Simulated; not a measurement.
# H4C: a sublattice displacement scan

Aim: for H4C, map the energy as every C atom is pushed off its site.

Program: an electronic-structure code. Level of theory: DFT LDA, scalar-relativistic, plane waves, PAW. These are calculated values, not measurements.

## Step 1: The starting structure

Symmetry: I-43m, No. 217, cubic system. The conventional cell has a = 4.958 Å, b = 4.958 Å, c = 4.958 Å, α = 90.00°, β = 90.00°, γ = 90.00°. Around H (site symmetry 3m) lie 1 C at 1.09 Å. Around C (site symmetry -43m) lie 4 H at 1.09 Å.

Structure file:

```
CELL_PARAMETERS angstrom
-2.47892 2.47892 2.47892
2.47892 -2.47892 2.47892
2.47892 2.47892 -2.47892
ATOMIC_POSITIONS crystal
H 0.00000 0.00000 0.74631
H 0.74631 0.00000 0.00000
H 0.00000 0.74631 0.00000
H 0.25369 0.25369 0.25369
C 0.00000 0.00000 0.00000
```

It goes back to an entry of the Materials Project, which need not be the stable form.

The cell is taken as given, not relaxed at this level.

## Step 2: Zero of energy

The reference gives a free energy of -306.2950 eV, pressure 0.63 GPa, largest force 0.335 eV/Å and gap on the mesh 7.29 eV. It was computed beforehand with the settings of the runs below.

## Step 3: Next: a sublattice displacement scan

Every C atom is moved by x along the Cartesian unit vector (0.000, 0.000, 1.000); the cell and all other atoms stay fixed. Forces below are components along that vector, summed over the moved atoms.

## Step 4: x = -0.200 Å

input.yaml reads:

```yaml
crystal:
  lattice:
    - [-2.4789246809, 2.4789246809, 2.4789246809]
    - [2.4789246809, -2.4789246809, 2.4789246809]
    - [2.4789246809, 2.4789246809, -2.4789246809]
  atoms:
    - { symbol: H, position: [0.0, 0.0, 0.74631287] }
    - { symbol: H, position: [0.74631287, 0.0, 0.0] }
    - { symbol: H, position: [0.0, 0.74631287, 0.0] }
    - { symbol: H, position: [0.25368713, 0.25368713, 0.25368713] }
    - { symbol: C, position: [-0.040340072, -0.040340072, 0.0] }
basis:
  ecutwfc: 420
kpoints:
  mp_grid: { grid: [6, 6, 6] }
hamiltonian:
  xc: lda
scf:
  occupations: { method: gaussian, width: 0.05 }
output:
  forces: true
  stress: true
  eigenvalues: true
```

Command:

```bash
$ dft run input.yaml --threads 1 --pin off --max-ram 1228MiB --backend cpu --events-out ev --progress --plain --runs-dir out
```

What it wrote:

```text
Warning: RAYON_NUM_THREADS=1 ignored (pool sized by the plan → 1); use --threads N
Engine: dft, x86_64-unknown-linux-gnu
Pseudopotentials: kind: paw
Pseudopotential: H, paw, valence charge 1, recommended cutoff 420 eV (normal), H.paw
Pseudopotential: C, paw, valence charge 4, recommended cutoff 420 eV (normal), C.paw
Functional definition: SPW92
  exchange = slater_x
  correlation = pw_c
Crystal: 5 atoms, lattice volume = 60.933 Å³
Basis set: ecut = 420 eV, 1205 PW (Γ)
Bands: 9, of which v1, the nominal top of the filled ones, is band 4 counted from 1 (3 counted from 0)
Symmetry: 4 space group operations
Space group: Fmm2 (ITA 42), of the structure as read, at distance tolerance 3.9e-5 Å
k-points: 46 of 216 (time reversal used)
Non-local potential: H, projectors of the file, l = 0: 2, l = 1: 1
Non-local potential: C, projectors of the file, l = 0: 2, l = 1: 2, l = 2: 1
PAW form: soft (Blöchl's): semilocal exchange-correlation on the pseudo side does not see the compensation charge
PAW frozen core: C, regenerated for the run's functional, and the local potential with it (the file was generated under x = pbe(κ = 0.804, μ = 0.2195149727645171), c = pbe(β = 0.06672455060314922))
PAW one-centre angular grid: H, 110 points (default); XC on 64 Gauss nodes
PAW one-centre angular grid: C, 110 points (default); XC on 64 Gauss nodes
Initial density: superposition of atomic densities (neutral atoms: chi_scale 0, normalization atom), corrected by the library's trained network
Initial wavefunctions: pseudopotential atomic-orbital guess
Functional: x = slater, c = lda
SCF iter   1: F=—  HF=-305.323646 eV  |F-HF|=—  |Δ(HF+E_count)|=         —  Δρ=8.91e-3  dr2=2.60e-2  ethr=1.77e-3  ⟨swp⟩=5.5  Hψ=2759  notcnv=0
preconditioner: auto → none  [insulator: Δε(μ)=5.874 eV  Ē_g=14.010 eV  σ=0.050 eV  W_gap=1.00  n_scr=12 (ndim 8)  ℏωp=13.5 eV  f_vac=0.223  D(μ)=0.00/eV (n_scr^D=0)  ε∞_Penn≈1.9]
SCF iter   2: F=—  HF=-305.316817 eV  |F-HF|=—  |Δ(HF+E_count)|=   6.83e-3  Δρ=2.75e-3  dr2=3.23e-3  ethr=3.25e-4  ⟨swp⟩=3.0  Hψ=1090  notcnv=0  defer=25
SCF iter   3: F=—  HF=-305.316063 eV  |F-HF|=—  |Δ(HF+E_count)|=   7.54e-4  Δρ=1.19e-3  dr2=6.14e-4  ethr=4.04e-5  ⟨swp⟩=2.5  Hψ=568  notcnv=0
automatic band count: iteration 3 solves 8 bands in place of 9: the levels show a gap, and the empty bands left out lie too high to hold charge; the band table lists the bands solved (type scf.n_extra_bands for more)
SCF iter   4: F=—  HF=-305.315901 eV  |F-HF|=—  |Δ(HF+E_count)|=   1.62e-4  Δρ=1.22e-4  dr2=4.12e-6  ethr=7.67e-6  ⟨swp⟩=2.1  Hψ=516  notcnv=0
SCF iter   5: F=—  HF=-305.315907 eV  |F-HF|=—  |Δ(HF+E_count)|=   6.05e-6  Δρ=2.90e-5  dr2=2.54e-7  ethr=5.15e-8  ⟨swp⟩=2.3  Hψ=533  notcnv=0
SCF iter   6: F=-305.315907 eV  HF=-305.315907 eV  |F-HF|=8.65e-9  |Δ(HF+E_count)|=   2.44e-7  Δρ=3.74e-6  dr2=1.11e-8  ethr=1.25e-9  ⟨swp⟩=6.2  Hψ=1933  notcnv=0
SCF 1 converged in 6 iterations: F = -305.315907 eV  dr2 = 1.11e-8
SCF converged after 6 iterations
Free energy (F): -305.315907 eV
Harris-Foulkes:  -305.315907 eV  (|F-HF|=8.65e-9)
Internal energy: -305.315907 eV  (E = F + TS)
E sigma→0 (E₀):  -305.315907 eV
Fermi energy:    -2.348836 eV
--- Per-component energies (eV) ---
  E_band       = -70.496879
  E_kinetic    = 145.568544
  E_local      = -365.833079  (includes V_loc(G=0)·N_el)
  E_nonlocal   = 35.532900
  E_hartree    = 114.427937
  E_xc         = -81.871370
  E_vxc        = -103.936370  (∫ρ·V_xc dr)
  E_paw        = -94.264208  (= ΣΔE_a)
  E_vpaw       = -10.677919  (= ΣTr[D̂ρ^β])
  E_aug_tail   = -0.005091  (compensation charges beyond the density's cutoff)
  E_ewald      = -58.934372
  E_core_change = 0.062833  (= ΣΔE_core)
  E_smearing   = -0.000000  (= −TS)
  E_closure    = -0.000000  (closes the sum)
  Σ components = -305.315907   (vs F -305.315907, Δ=0.00e0)
--- Forces (eV/Å), atoms counted from 1 ---
  atom   1  H      1.00013690     1.00013690    -1.94558532
  atom   2  H      2.77386769    -2.77386769    -2.73718341
  atom   3  H     -2.77386769     2.77386769    -2.73718341
  atom   4  H     -1.00013690    -1.00013690    -1.94558532
  atom   5  C      0.00000000    -0.00000000     9.36552924
  max |Σ_I F_I| component: 8.20e-6 eV/Å
--- Stress (GPa, compression-positive) ---
        5.185241     -12.521686      -0.000000
      -12.521686       5.185241       0.000000
       -0.000000       0.000000      -2.976447
  P = ⅓ Tr σ = 2.4647 GPa (24.647 kbar)
--- Band table (eV; the first three rows and the last of 46) ---
  k-point 0: bands = ["-14.7133", "-7.9893", "-6.3262", "-5.3171", "0.6194", "4.3805", "5.5211", "6.7120"]
  k-point 1: bands = ["-14.6596", "-7.9922", "-6.4018", "-5.6348", "1.1887", "4.8328", "5.4753", "6.1372"]
  k-point 2: bands = ["-14.5479", "-7.9994", "-6.5413", "-6.1896", "2.3362", "4.7594", "5.4073", "6.3271"]
  k-point 45: bands = ["-14.3315", "-8.4033", "-6.9232", "-6.1205", "3.6235", "3.8257", "6.1922", "6.6141"]
```

Run time: 1.1 s. Hardware: 1 thread of an x86-64 CPU, shared host; peak memory 0.36 GiB.

## Step 5: Point x = 0.150 Å

input.yaml, as its differences from that of step 4:

```diff
@@ -10,3 +10,3 @@
     - { symbol: H, position: [0.25368713, 0.25368713, 0.25368713] }
-    - { symbol: C, position: [-0.040340072, -0.040340072, 0.0] }
+    - { symbol: C, position: [0.030255054, 0.030255054, 0.0] }
 basis:
```

Command:

```bash
$ dft run input.yaml --threads 1 --pin off --max-ram 1228MiB --backend cpu --events-out ev --progress --plain --runs-dir out
```

What it wrote:

```text
Warning: RAYON_NUM_THREADS=1 ignored (pool sized by the plan → 1); use --threads N
[... 7 set-up lines as earlier in the session ...]
Crystal: 5 atoms, lattice volume = 60.933 Å³
Basis set: ecut = 420 eV, 1205 PW (Γ)
Bands: 9, of which v1, the nominal top of the filled ones, is band 4 counted from 1 (3 counted from 0)
[... 2 set-up lines as earlier in the session ...]
k-points: 46 of 216 (time reversal used)
[... 9 set-up lines as earlier in the session ...]
SCF iter   1: F=—  HF=-305.741241 eV  |F-HF|=—  |Δ(HF+E_count)|=         —  Δρ=8.52e-3  dr2=2.32e-2  ethr=1.77e-3  ⟨swp⟩=5.6  Hψ=2778  notcnv=0
preconditioner: auto → none  [insulator: Δε(μ)=6.208 eV  Ē_g=14.080 eV  σ=0.050 eV  W_gap=1.00  n_scr=12 (ndim 8)  ℏωp=13.5 eV  f_vac=0.228  D(μ)=0.00/eV (n_scr^D=0)  ε∞_Penn≈1.9]
SCF iter   2: F=—  HF=-305.734720 eV  |F-HF|=—  |Δ(HF+E_count)|=   6.52e-3  Δρ=2.68e-3  dr2=2.93e-3  ethr=2.89e-4  ⟨swp⟩=2.8  Hψ=1030  notcnv=0  defer=17
SCF iter   3: F=—  HF=-305.733945 eV  |F-HF|=—  |Δ(HF+E_count)|=   7.75e-4  Δρ=1.07e-3  dr2=5.36e-4  ethr=3.66e-5  ⟨swp⟩=2.3  Hψ=562  notcnv=0
automatic band count: iteration 3 solves 8 bands in place of 9: the levels show a gap, and the empty bands left out lie too high to hold charge; the band table lists the bands solved (type scf.n_extra_bands for more)
SCF iter   4: F=—  HF=-305.733786 eV  |F-HF|=—  |Δ(HF+E_count)|=   1.59e-4  Δρ=1.12e-4  dr2=3.30e-6  ethr=6.70e-6  ⟨swp⟩=2.0  Hψ=517  notcnv=0
SCF iter   5: F=—  HF=-305.733790 eV  |F-HF|=—  |Δ(HF+E_count)|=   3.92e-6  Δρ=2.97e-5  dr2=3.48e-7  ethr=4.12e-8  ⟨swp⟩=2.1  Hψ=537  notcnv=0
SCF iter   6: F=-305.733790 eV  HF=-305.733790 eV  |F-HF|=1.85e-8  |Δ(HF+E_count)|=   4.59e-8  Δρ=6.12e-6  dr2=2.42e-8  ethr=1.25e-9  ⟨swp⟩=6.2  Hψ=1953  notcnv=0
SCF 1 converged in 6 iterations: F = -305.733790 eV  dr2 = 2.42e-8
SCF converged after 6 iterations
Free energy (F): -305.733790 eV
Harris-Foulkes:  -305.733790 eV  (|F-HF|=1.85e-8)
Internal energy: -305.733790 eV  (E = F + TS)
E sigma→0 (E₀):  -305.733790 eV
Fermi energy:    -2.469151 eV
--- Per-component energies (eV) ---
  E_band       = -70.446738
  E_kinetic    = 145.590075
  E_local      = -366.366371  (includes V_loc(G=0)·N_el)
  E_nonlocal   = 35.339009
  E_hartree    = 114.847625
  E_xc         = -81.948061
  E_vxc        = -104.040059  (∫ρ·V_xc dr)
  E_paw        = -94.243578  (= ΣΔE_a)
  E_vpaw       = -10.657208  (= ΣTr[D̂ρ^β])
  E_aug_tail   = -0.005082  (compensation charges beyond the density's cutoff)
  E_ewald      = -59.010239
  E_core_change = 0.062833  (= ΣΔE_core)
  E_smearing   = -0.000000  (= −TS)
  E_closure    = -0.000000  (closes the sum)
  Σ components = -305.733790   (vs F -305.733790, Δ=0.00e0)
--- Forces (eV/Å), atoms counted from 1 ---
  atom   1  H     -1.99715033    -1.99715033     2.14686837
  atom   2  H     -0.81213603     0.81213603     1.50477795
  atom   3  H      0.81213603    -0.81213603     1.50477795
  atom   4  H      1.99715033     1.99715033     2.14686837
  atom   5  C      0.00000000    -0.00000000    -7.30338452
  max |Σ_I F_I| component: 9.19e-5 eV/Å
--- Stress (GPa, compression-positive) ---
        3.254435       9.318977      -0.000000
        9.318977       3.254435       0.000000
       -0.000000       0.000000      -1.415190
  P = ⅓ Tr σ = 1.6979 GPa (16.979 kbar)
--- Band table (eV; the first three rows and the last of 46) ---
  k-point 0: bands = ["-14.6837", "-7.6267", "-6.4275", "-5.6051", "0.6668", "4.7157", "5.5884", "6.4877"]
  k-point 1: bands = ["-14.6280", "-7.7915", "-6.4968", "-5.6082", "1.0351", "4.3858", "5.1014", "7.0242"]
  k-point 2: bands = ["-14.5116", "-8.1090", "-6.6333", "-5.6158", "1.8623", "3.8742", "4.1744", "8.3801"]
  k-point 45: bands = ["-14.2985", "-8.0774", "-7.0181", "-6.3498", "3.7203", "3.8323", "6.4451", "6.7016"]
```

Run time: 1.1 s. Hardware: 1 thread of an x86-64 CPU, shared host; peak memory 0.35 GiB.

## Step 6: Point x = -0.100 Å

input.yaml, as its differences from that of step 5:

```diff
@@ -10,3 +10,3 @@
     - { symbol: H, position: [0.25368713, 0.25368713, 0.25368713] }
-    - { symbol: C, position: [0.030255054, 0.030255054, 0.0] }
+    - { symbol: C, position: [-0.020170036, -0.020170036, 0.0] }
 basis:
```

Command:

```bash
$ dft run input.yaml --threads 1 --pin off --max-ram 1228MiB --backend cpu --events-out ev --progress --plain --runs-dir out
```

What it wrote:

```text
[... 31 lines left out ...]
SCF 1 converged in 6 iterations: F = -306.042244 eV  dr2 = 1.11e-8
SCF converged after 6 iterations
Free energy (F): -306.042244 eV
Harris-Foulkes:  -306.042244 eV  (|F-HF|=8.36e-9)
Internal energy: -306.042244 eV  (E = F + TS)
E sigma→0 (E₀):  -306.042244 eV
Fermi energy:    -2.604990 eV
--- Per-component energies (eV) ---
  E_band       = -70.405938
  E_kinetic    = 145.592349
  E_local      = -366.711337  (includes V_loc(G=0)·N_el)
  E_nonlocal   = 35.193720
  E_hartree    = 115.139370
  E_xc         = -82.001861
  E_vxc        = -104.112902  (∫ρ·V_xc dr)
  E_paw        = -94.226573  (= ΣΔE_a)
  E_vpaw       = -10.639741  (= ΣTr[D̂ρ^β])
  E_aug_tail   = -0.005078  (compensation charges beyond the density's cutoff)
  E_ewald      = -59.085666
  E_core_change = 0.062833  (= ΣΔE_core)
  E_smearing   = -0.000000  (= −TS)
  E_closure    = -0.000000  (closes the sum)
  Σ components = -306.042244   (vs F -306.042244, Δ=0.00e0)
--- Forces (eV/Å), atoms counted from 1 ---
  atom   1  H      0.55644323     0.55644323    -0.99570397
  atom   2  H      1.30368490    -1.30368490    -1.50510601
  atom   3  H     -1.30368490     1.30368490    -1.50510601
  atom   4  H     -0.55644323    -0.55644323    -0.99570397
  atom   5  C      0.00000000    -0.00000000     5.00170658
  max |Σ_I F_I| component: 8.66e-5 eV/Å
--- Stress (GPa, compression-positive) ---
        1.817478      -6.169528      -0.000000
       -6.169528       1.817478      -0.000000
       -0.000000       0.000000      -0.281391
  P = ⅓ Tr σ = 1.1179 GPa (11.179 kbar)
--- Band table (eV; the first three rows and the last of 46) ---
  k-point 0: bands = ["-14.6615", "-7.2653", "-6.5022", "-5.9094", "0.6994", "5.0458", "5.6365", "6.2385"]
  k-point 1: bands = ["-14.6065", "-7.2686", "-6.5743", "-6.1756", "1.2101", "5.3735", "5.6009", "5.7383"]
  k-point 2: bands = ["-14.4921", "-7.2763", "-6.7201", "-6.6466", "2.2827", "4.6848", "5.0643", "6.9463"]
  k-point 45: bands = ["-14.2736", "-7.7566", "-7.0886", "-6.5977", "3.7880", "3.8371", "6.6378", "6.7717"]
```

Wall time 1.1 s (1 thread of an x86-64 CPU, shared host); peak memory 0.36 GiB.

## Step 7: At x = 0.050 Å

input.yaml, as its differences from that of step 6:

```diff
@@ -10,3 +10,3 @@
     - { symbol: H, position: [0.25368713, 0.25368713, 0.25368713] }
-    - { symbol: C, position: [-0.020170036, -0.020170036, 0.0] }
+    - { symbol: C, position: [0.010085018, 0.010085018, 0.0] }
 basis:
```

Command:

```bash
$ dft run input.yaml --threads 1 --pin off --max-ram 1228MiB --backend cpu --events-out ev --progress --plain --runs-dir out
```

What it wrote:

```text
[... 31 lines left out ...]
SCF 1 converged in 6 iterations: F = -306.231295 eV  dr2 = 1.66e-9
SCF converged after 6 iterations
Free energy (F): -306.231295 eV
Harris-Foulkes:  -306.231295 eV  (|F-HF|=7.69e-10)
Internal energy: -306.231295 eV  (E = F + TS)
E sigma→0 (E₀):  -306.231295 eV
Fermi energy:    -2.755376 eV
--- Per-component energies (eV) ---
  E_band       = -70.379333
  E_kinetic    = 145.588090
  E_local      = -366.903056  (includes V_loc(G=0)·N_el)
  E_nonlocal   = 35.103780
  E_hartree    = 115.310833
  E_xc         = -82.033688
  E_vxc        = -104.156040  (∫ρ·V_xc dr)
  E_paw        = -94.215426  (= ΣΔE_a)
  E_vpaw       = -10.628155  (= ΣTr[D̂ρ^β])
  E_aug_tail   = -0.005078  (compensation charges beyond the density's cutoff)
  E_ewald      = -59.139582
  E_core_change = 0.062833  (= ΣΔE_core)
  E_smearing   = -0.000000  (= −TS)
  E_closure    = -0.000000  (closes the sum)
  Σ components = -306.231295   (vs F -306.231295, Δ=0.00e0)
--- Forces (eV/Å), atoms counted from 1 ---
  atom   1  H     -0.70176609    -0.70176609     0.84459756
  atom   2  H     -0.22394512     0.22394512     0.42567366
  atom   3  H      0.22394512    -0.22394512     0.42567366
  atom   4  H      0.70176609     0.70176609     0.84459756
  atom   5  C      0.00000000    -0.00000000    -2.54060012
  max |Σ_I F_I| component: 5.77e-5 eV/Å
--- Stress (GPa, compression-positive) ---
        0.932629       3.070039      -0.000000
        3.070039       0.932629       0.000000
       -0.000000       0.000000       0.404549
  P = ⅓ Tr σ = 0.7566 GPa (7.566 kbar)
--- Band table (eV; the first three rows and the last of 46) ---
  k-point 0: bands = ["-14.6476", "-6.9097", "-6.5480", "-6.2293", "0.7186", "5.3669", "5.6655", "5.9668"]
  k-point 1: bands = ["-14.5918", "-7.1101", "-6.6177", "-6.2327", "1.1421", "4.9751", "5.2760", "6.4908"]
  k-point 2: bands = ["-14.4753", "-7.4877", "-6.7527", "-6.2407", "2.0748", "4.3981", "4.4096", "7.8823"]
  k-point 45: bands = ["-14.2581", "-7.4453", "-7.1321", "-6.8637", "3.8279", "3.8401", "6.7604", "6.8068"]
```

It took 1.1 s on 1 thread of an x86-64 CPU, shared host; peak memory 0.36 GiB.

## Step 8: Point x = 0.175 Å

input.yaml, as its differences from that of step 7:

```diff
@@ -10,3 +10,3 @@
     - { symbol: H, position: [0.25368713, 0.25368713, 0.25368713] }
-    - { symbol: C, position: [0.010085018, 0.010085018, 0.0] }
+    - { symbol: C, position: [0.035297563, 0.035297563, 0.0] }
 basis:
```

Command:

```bash
$ dft run input.yaml --threads 1 --pin off --max-ram 1228MiB --backend cpu --events-out ev --progress --plain --runs-dir out
```

What it wrote:

```text
[... 31 lines left out ...]
SCF 1 converged in 6 iterations: F = -305.537748 eV  dr2 = 2.63e-8
SCF converged after 6 iterations
Free energy (F): -305.537748 eV
Harris-Foulkes:  -305.537748 eV  (|F-HF|=2.04e-8)
Internal energy: -305.537748 eV  (E = F + TS)
E sigma→0 (E₀):  -305.537748 eV
Fermi energy:    -2.407002 eV
--- Per-component energies (eV) ---
  E_band       = -70.471096
  E_kinetic    = 145.582757
  E_local      = -366.126145  (includes V_loc(G=0)·N_el)
  E_nonlocal   = 35.430446
  E_hartree    = 114.654484
  E_xc         = -81.912666
  E_vxc        = -103.992181  (∫ρ·V_xc dr)
  E_paw        = -94.253623  (= ΣΔE_a)
  E_vpaw       = -10.667371  (= ΣTr[D̂ρ^β])
  E_aug_tail   = -0.005086  (compensation charges beyond the density's cutoff)
  E_ewald      = -58.970748
  E_core_change = 0.062833  (= ΣΔE_core)
  E_smearing   = -0.000000  (= −TS)
  E_closure    = 0.000000  (closes the sum)
  Σ components = -305.537748   (vs F -305.537748, Δ=0.00e0)
--- Forces (eV/Å), atoms counted from 1 ---
  atom   1  H     -2.37588520    -2.37588520     2.45062515
  atom   2  H     -0.91402266     0.91402266     1.73402895
  atom   3  H      0.91402266    -0.91402266     1.73402895
  atom   4  H      2.37588520     2.37588520     2.45062515
  atom   5  C      0.00000000    -0.00000000    -8.36938257
  max |Σ_I F_I| component: 7.44e-5 eV/Å
--- Stress (GPa, compression-positive) ---
        4.162691      10.914336      -0.000000
       10.914336       4.162691       0.000000
       -0.000000       0.000000      -2.144364
  P = ⅓ Tr σ = 2.0603 GPa (20.603 kbar)
--- Band table (eV; the first three rows and the last of 46) ---
  k-point 0: bands = ["-14.6977", "-7.8082", "-6.3800", "-5.4590", "0.6450", "4.5485", "5.5571", "6.6030"]
  k-point 1: bands = ["-14.6421", "-7.9652", "-6.4493", "-5.4620", "1.0000", "4.2324", "5.0492", "7.1422"]
  k-point 2: bands = ["-14.5259", "-8.2693", "-6.5861", "-5.4694", "1.7998", "3.7364", "4.1119", "8.4754"]
  k-point 45: bands = ["-14.3141", "-8.2400", "-6.9735", "-6.2328", "3.6757", "3.8292", "6.3252", "6.6595"]
```

Run time: 1.1 s. Hardware: 1 thread of an x86-64 CPU, shared host; peak memory 0.36 GiB.

(Part 1 of 2 ends here.)
